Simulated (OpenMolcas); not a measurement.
# Os⁴⁺ among point charges: CASSCF and CASPT2 levels and susceptibility, part 2 of 2

Aim: the splitting of the states of Os⁴⁺ in the field of 6 point charges, its lowest levels with spin-orbit coupling and its magnetic susceptibility.

OpenMolcas 26.06; ANO-RCC-VTZP, DKH2, active space 4 electrons in 5 orbitals (5d), orbitals: per spin and parity. Surroundings: 6 point charges of -1 e arranged as an octahedron (Oh), 2.12 Å from the ion.

## (7) CASPT2: IPEA 0.25, imaginary shift 0.1 (closed shells correlated: 5s 5p)

File a.inp:

```
>>> COPY JOB001 $Project.JobIph
&CASPT2
Multistate=5 1 2 3 4 5
NoMult
Frozen=14 16
IPEA=0.25
Imaginary=0.1
MaxIter=60
WThr=0.0 0.3 0.05
PrWF=0.5
NoMix
>>> COPY JOB002 $Project.JobIph
&CASPT2
Multistate=45 1 2 3 4 5 6 7 8 9 10 11 12 13 14 15 16 17 18 19 20 21 22
23 24 25 26 27 28 29 30 31 32 33 34 35 36 37 38 39 40 41 42 43 44 45
NoMult
Frozen=14 16
IPEA=0.25
Imaginary=0.1
MaxIter=60
WThr=0.0 0.3 0.05
PrWF=0.5
NoMix
>>> COPY JOB003 $Project.JobIph
&CASPT2
Multistate=50 1 2 3 4 5 6 7 8 9 10 11 12 13 14 15 16 17 18 19 20 21 22
23 24 25 26 27 28 29 30 31 32 33 34 35 36 37 38 39 40 41 42 43 44 45 46
47 48 49 50
NoMult
Frozen=14 16
IPEA=0.25
Imaginary=0.1
MaxIter=60
WThr=0.0 0.3 0.05
PrWF=0.5
NoMix
```

On the command line:

```sh
OMP_NUM_THREADS=1 MOLCAS_MEM=1689 MOLCAS_PROJECT=a pymolcas a.inp > a.log
```

The log of the run:

```text
Orbital specifications:
      -----------------------

      Symmetry species                           1   2
                                                ag  au
      Frozen orbitals                           14  16
      Inactive orbitals                          1   3
      Active orbitals                            5   0
      Secondary orbitals                        31  34
      Deleted orbitals                           0   0
      Number of basis functions                 51  53
Type of calculation                        SS-CASPT2
      Fock operator                              state-specific
      IPEA shift                                 0.25
      Real shift                                 0.00
      Imaginary shift                            0.10
      The input orbitals will be transformed to quasi-canonical
Reference energy:      -17240.3007710145
      E2 (Non-variational):      -0.2716833507
      Shift correction:          -0.0000798136
      E2 (Variational):          -0.2717631643
      Total energy:          -17240.5725341787
      Residual norm:              0.0000000502
      Reference weight:           0.96003
      Contributions to the CASPT2 correlation energy
      Active & Virtual Only:         -0.0305886291
      One Inactive Excited:          -0.1328815609
      Two Inactive Excited:          -0.1082131607
Reference energy:      -17240.3007710144
      E2 (Non-variational):      -0.2716965343
      Shift correction:          -0.0000798353
      E2 (Variational):          -0.2717763696
      Total energy:          -17240.5725473841
      Residual norm:              0.0000000583
      Reference weight:           0.96002
      Contributions to the CASPT2 correlation energy
      Active & Virtual Only:         -0.0305887014
      One Inactive Excited:          -0.1328949864
      Two Inactive Excited:          -0.1082128466
::    CASPT2 Root  1     Total energy: -17240.57253418
::    CASPT2 Root  2     Total energy: -17240.57254738
::    CASPT2 Root  3     Total energy: -17240.55444989
::    CASPT2 Root  4     Total energy: -17240.55444993
::    CASPT2 Root  5     Total energy: -17240.55365394
Orbital specifications:
      -----------------------

      Symmetry species                           1   2
                                                ag  au
      Frozen orbitals                           14  16
      Inactive orbitals                          1   3
      Active orbitals                            5   0
      Secondary orbitals                        31  34
      Deleted orbitals                           0   0
      Number of basis functions                 51  53
Type of calculation                        SS-CASPT2
      Fock operator                              state-specific
      IPEA shift                                 0.25
      Real shift                                 0.00
      Imaginary shift                            0.10
      The input orbitals will be transformed to quasi-canonical
Reference energy:      -17240.2281633512
      E2 (Non-variational):      -0.2794017646
      Shift correction:          -0.0000957606
      E2 (Variational):          -0.2794975252
      Total energy:          -17240.5076608764
      Residual norm:              0.0000007211
      Reference weight:           0.95772
      Contributions to the CASPT2 correlation energy
      Active & Virtual Only:         -0.0382499507
      One Inactive Excited:          -0.1332901550
      Two Inactive Excited:          -0.1078616589
Reference energy:      -17240.2281633512
      E2 (Non-variational):      -0.2794260544
      Shift correction:          -0.0000947529
      E2 (Variational):          -0.2795208073
      Total energy:          -17240.5076841585
      Residual norm:              0.0000007004
      Reference weight:           0.95776
      Contributions to the CASPT2 correlation energy
      Active & Virtual Only:         -0.0382286522
      One Inactive Excited:          -0.1333325931
      Two Inactive Excited:          -0.1078648091
::    CASPT2 Root  1     Total energy: -17240.50766088
::    CASPT2 Root  2     Total energy: -17240.50768416
::    CASPT2 Root  3     Total energy: -17240.50762515
::    CASPT2 Root  4     Total energy: -17240.49792727
::    CASPT2 Root  5     Total energy: -17240.49759872
::    CASPT2 Root  6     Total energy: -17240.49579098
::    CASPT2 Root  7     Total energy: -17240.49578449
::    CASPT2 Root  8     Total energy: -17240.49676469
::    CASPT2 Root  9     Total energy: -17240.49359068
::    CASPT2 Root 10     Total energy: -17240.49356754
::    CASPT2 Root 11     Total energy: -17240.49371650
::    CASPT2 Root 12     Total energy: -17240.48966149
::    CASPT2 Root 13     Total energy: -17240.48442895
::    CASPT2 Root 14     Total energy: -17240.47896000
::    CASPT2 Root 15     Total energy: -17240.47903718
::    CASPT2 Root 16     Total energy: -17240.47899315
::    CASPT2 Root 17     Total energy: -17240.47621527
::    CASPT2 Root 18     Total energy: -17240.47614933
::    CASPT2 Root 19     Total energy: -17240.47617940
::    CASPT2 Root 20     Total energy: -17240.47583910
::    CASPT2 Root 21     Total energy: -17240.47559933
::    CASPT2 Root 22     Total energy: -17240.47127615
::    CASPT2 Root 23     Total energy: -17240.47210709
::    CASPT2 Root 24     Total energy: -17240.47206626
::    CASPT2 Root 25     Total energy: -17240.45916039
::    CASPT2 Root 26     Total energy: -17240.46013751
::    CASPT2 Root 27     Total energy: -17240.46025741
::    CASPT2 Root 28     Total energy: -17240.46065544
::    CASPT2 Root 29     Total energy: -17240.46055589
::    CASPT2 Root 30     Total energy: -17240.46066233
Orbital specifications:
      -----------------------

      Symmetry species                           1   2
                                                ag  au
      Frozen orbitals                           14  16
      Inactive orbitals                          1   3
      Active orbitals                            5   0
      Secondary orbitals                        31  34
      Deleted orbitals                           0   0
      Number of basis functions                 51  53
Type of calculation                        SS-CASPT2
      Fock operator                              state-specific
      IPEA shift                                 0.25
      Real shift                                 0.00
      Imaginary shift                            0.10
      The input orbitals will be transformed to quasi-canonical
Reference energy:      -17240.1864481475
      E2 (Non-variational):      -0.2836794494
      Shift correction:          -0.0000930870
      E2 (Variational):          -0.2837725364
      Total energy:          -17240.4702206839
      Residual norm:              0.0000005574
      Reference weight:           0.95697
      Contributions to the CASPT2 correlation energy
      Active & Virtual Only:         -0.0405356475
      One Inactive Excited:          -0.1355073479
      Two Inactive Excited:          -0.1076364540
Reference energy:      -17240.1864481475
      E2 (Non-variational):      -0.2835970291
      Shift correction:          -0.0000928677
      E2 (Variational):          -0.2836898968
      Total energy:          -17240.4701380443
      Residual norm:              0.0000005462
      Reference weight:           0.95700
      Contributions to the CASPT2 correlation energy
      Active & Virtual Only:         -0.0404882078
      One Inactive Excited:          -0.1354849376
      Two Inactive Excited:          -0.1076238837
::    CASPT2 Root  1     Total energy: -17240.47022068
::    CASPT2 Root  2     Total energy: -17240.47013804
::    CASPT2 Root  3     Total energy: -17240.47017258
::    CASPT2 Root  4     Total energy: -17240.47042997
::    CASPT2 Root  5     Total energy: -17240.47037415
::    CASPT2 Root  6     Total energy: -17240.46103538
::    CASPT2 Root  7     Total energy: -17240.45940859
::    CASPT2 Root  8     Total energy: -17240.45955839
::    CASPT2 Root  9     Total energy: -17240.45959375
::    CASPT2 Root 10     Total energy: -17240.45942756
::    CASPT2 Root 11     Total energy: -17240.45524593
::    CASPT2 Root 12     Total energy: -17240.45523007
::    CASPT2 Root 13     Total energy: -17240.45588899
::    CASPT2 Root 14     Total energy: -17240.44253655
::    CASPT2 Root 15     Total energy: -17240.44250973
::    CASPT2 Root 16     Total energy: -17240.44252377
::    CASPT2 Root 17     Total energy: -17240.44326418
::    CASPT2 Root 18     Total energy: -17240.44324522
::    CASPT2 Root 19     Total energy: -17240.43304425
::    CASPT2 Root 20     Total energy: -17240.44219106
::    CASPT2 Root 21     Total energy: -17240.44138795
::    CASPT2 Root 22     Total energy: -17240.42502007
::    CASPT2 Root 23     Total energy: -17240.42507836
::    CASPT2 Root 24     Total energy: -17240.42413638
::    CASPT2 Root 25     Total energy: -17240.42235009
::    CASPT2 Root 26     Total energy: -17240.42220865
::    CASPT2 Root 27     Total energy: -17240.42230909
::    CASPT2 Root 28     Total energy: -17240.40745809
::    CASPT2 Root 29     Total energy: -17240.40924166
::    CASPT2 Root 30     Total energy: -17240.40920935
```

Time for this run: 78 s (1 thread of Intel Xeon Platinum 8259CL at 2.50GHz (Skylake/Cascade Lake), shared host).

SS-CASPT2: lowest energy less the reference's lowest, -0.2718 hartree; reference weights 0.941 to 0.960.

Spin-free states, with their symmetry labels:

```
state  degeneracy  E (cm-1)  free-ion L (%)
   5E           2         0         D (100)
  5T2           3      4029         D (100)
  3T1           3     14240          H (65)
   3E           2     16412          H (96)
  3T1           3     16774          H (43)
  3T2           3     17320          H (60)
  3A2           1     18190         F (100)
  3A1           1     19338         G (100)
  3T1           3     20531          H (69)
  3T2           3     21148          F (50)
   3E           2     21250          G (89)
  3T1           3     22106          G (63)
   1E           2     22417          I (86)
  1T2           3     22466          I (58)
  1A2           1     24473          I (99)
  3T2           3     24563          G (83)
  3T1           3     24732          F (42)
  1T2           3     24805          I (53)
  1A1           1     24825          I (45)
  1T1           3     25697          I (57)
   3E           2     25968          D (91)
  3T2           3     27135          D (96)
   1E           2     28375          G (87)
  1T2           3     28536          I (85)
```

With spin-orbit coupling:

```tsv
E (cm-1)	Degeneracy	Label	2S+1
0	1	A1	5
4080	3	T1	5
7070	2	E	5
7790	3	T2	5
9200	1	A2	5
11460	3	T2	5
12100	3	T1	5
13210	1	A1	5
13520	2	E	5
13650	3	T1	5
13870	3	T2	5
17490	1	A1	3
19690	3	T2	3
20080	2	E	3
21100	3	T1	3
22320	3	T1	3
23860	1	A1	3
24440	3	T2	3
24740	3	T2	3
24900	3	T1	3
25110	2	E	3
26200	3	T1	3
26780	2	E	3
27110	1	A2	3
```

Powder χT (cm³ K/mol): 0.00 at 2 K, 0.00 at 5 K, 0.00 at 10 K, 0.00 at 20 K, 0.01 at 50 K, 0.02 at 100 K, 0.03 at 150 K, 0.05 at 200 K, 0.06 at 250 K, 0.07 at 300 K.

A ligand-field fit to the states below 45000 cm-1 gives 10Dq = 4029 cm-1, B = 702 cm-1 and C = 3225 cm-1 (C/B = 4.59), with a deviation of 563 cm-1.

## (8) The methods side by side

A. CASSCF
B. SS-CASPT2, IPEA 0.25, imaginary shift 0.1 (closed shells correlated: 5s 5p)

```
method  ground state  first state of that spin (cm-1)  first gap with spin-orbit (cm-1)  χT at 300 K
     A            5E                         5T2 4127                            3590.1         0.08
     B            5E                         5T2 4029                            4083.4         0.07
```

## (9) What came out

This closing draws on all 2 parts.

| quantity | value |
| --- | --- |
| method | SS-CASPT2, IPEA 0.25, imaginary shift 0.1 (closed shells correlated: 5s 5p) |
| spin-free ground state | 5E, 2-fold in its orbital part |
| first state of the same spin within the active space | 5T2 at 4030 cm⁻¹ |
| lowest level | 1-fold A1 |
| next level | 4083.4 cm⁻¹ |
| χT at 300 K | 0.07 cm³ K/mol |
| effective moment at 300 K | 0.74 μB |

Cost by method:

```
                                              method  time of its own steps  time with the reference
                                           A. CASSCF                   66 s                     66 s
B. SS-CASPT2, IPEA 0.25, imaginary shift 0.1, +5s 5p                   78 s                  2.4 min
```

Times are of one thread on a shared host.

The spin-free ground state (5E) comes to 100 % from free-ion D terms and keeps the highest spin of the shell. χT at 300 K is 0.07, against 3.01 cm³ K/mol for the spin alone, so spin-orbit coupling lowers it. An active space of the d shell alone favours high spin; real ions in strong fields can be low spin. A ligand-field fit to the states below 45000 cm-1 gives 10Dq = 4029 cm-1, B = 702 cm-1 and C = 3225 cm-1 (C/B = 4.59), with a deviation of 563 cm-1. CASPT2 does not keep the components of a term degenerate, and the means are used. An orbital doublet at a regular site is open to a Jahn-Teller distortion, which this geometry leaves out. The field of point charges can differ much from that of real complexes. With metal d orbitals alone active, the gaps between spin states are rough; where two lie within a few thousand cm-1, their order is open. This is an electrostatic model: the charges have no orbitals.
